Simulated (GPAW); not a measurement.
Set up this calculation in GPAW 26.7.0, as an ASE script.

- Task: relaxation of cell and atoms
- Functional: PBEsol
- Potentials or basis: PAW data sets generated in the run's folder for this functional
- Cutoff: 600 eV
- Basis: pw
- k mesh: 4 × 4 × 4
- Occupations: fermi-dirac, width 0.05 eV
- Spin: collinear spin, ferromagnetic start
- Starting moments: [4.0, 4.0, 4.0, 4.0, 0.0, 0.0, 0.0, 0.0] μB
- Maxiter: 150
- Optimizer: BFGS
- Fmax: 0.02 eV/Å
- Max steps: 60
- Convergence: density=1e-05 forces=0.0001

MnSi:

```xyz
8
Lattice="4.5480 0.0000 0.0000 0.0000 4.5480 0.0000 0.0000 0.0000 4.5480" Properties=species:S:1:pos:R:3 pbc="T T T"
Mn    3.9204    2.9016    1.6464
Mn    2.9016    1.6464    3.9204
Mn    1.6464    3.9204    2.9016
Mn    0.6276    0.6276    0.6276
Si    0.7004    1.5736    2.9744
Si    1.5736    2.9744    0.7004
Si    2.9744    0.7004    1.5736
Si    3.8476    3.8476    3.8476
```

The input as run:

run.py

```python
from ase import Atoms
from ase.filters import FrechetCellFilter
from ase.io import write
from ase.optimize import BFGS
from gpaw import GPAW, PW, setup_paths

setup_paths.insert(0, '.')

atoms = Atoms(['Mn', 'Mn', 'Mn', 'Mn', 'Si', 'Si', 'Si', 'Si'],
              cell=[[4.548, 0.0, 0.0],
                    [0.0, 4.548, 0.0],
                    [0.0, 0.0, 4.548]],
              scaled_positions=[[0.862, 0.638, 0.362],
                                [0.638, 0.362, 0.862],
                                [0.362, 0.862, 0.638],
                                [0.138, 0.138, 0.138],
                                [0.154, 0.346, 0.654],
                                [0.346, 0.654, 0.154],
                                [0.654, 0.154, 0.346],
                                [0.846, 0.846, 0.846]],
              pbc=True)
atoms.set_initial_magnetic_moments([4.0, 4.0, 4.0, 4.0, 0.0, 0.0, 0.0, 0.0])

calc = GPAW(mode=PW(600),
            xc='PBEsol',
            kpts={'size': (4, 4, 4), 'gamma': True},
            occupations={'name': 'fermi-dirac', 'width': 0.05},
            nbands=66,
            convergence={'density': 1e-05, 'forces': 0.0001},
            maxiter=150,
            txt='gpaw.txt')
atoms.calc = calc
opt = BFGS(FrechetCellFilter(atoms), trajectory='relax.traj', logfile='-')
done = opt.run(fmax=0.02, steps=60)
calc.write('gs.gpw')
write('result.traj', atoms)
print('Converged:', done)
print('Cell:', atoms.cell.cellpar().round(4))
print('Volume:', round(atoms.get_volume(), 4))
print(atoms.get_scaled_positions().round(5))
```

Potentials or basis: PAW data sets generated in the run's folder for this functional, pw.

Run with:

```console
$ gpaw-setup -f PBEsol Mn Si
$ OMP_NUM_THREADS=1 python run.py
```

It gave:

```json
{
 "Relaxed volume": "11.28 Å³/atom",
 "Relaxed cell": "a = 4.485 Å, b = 4.485 Å, c = 4.485 Å, α = 90.00°, β = 90.00°, γ = 90.00°",
 "Space group after relaxing (to 0.05 Å)": "P2_13 (No. 198)",
 "Energy gained by relaxing": "14.0 meV/atom",
 "Ionic steps": "7",
 "Pressure after relaxing": "0.1 GPa",
 "Largest force after relaxing": "0.013 eV/Å",
 "Band gap on the k mesh": "none (metal or under the smearing width)",
 "Net moment": "3.84 μB per cell",
 "Site moments": "Mn +0.99; Si -0.04 μB"
}
```

Caveat: each step starts from the last one's moments, so a moment once lost doesn't come back; the real-space grid changes only in steps as the cell moves; the moment fell far below its start of 4 μB, so a state of higher moment may lie lower in energy.

It took 14 min on 1 thread of Intel(R) Xeon(R) Platinum 8488C (Sapphire Rapids), on a shared host, peak memory 0.51 GiB.
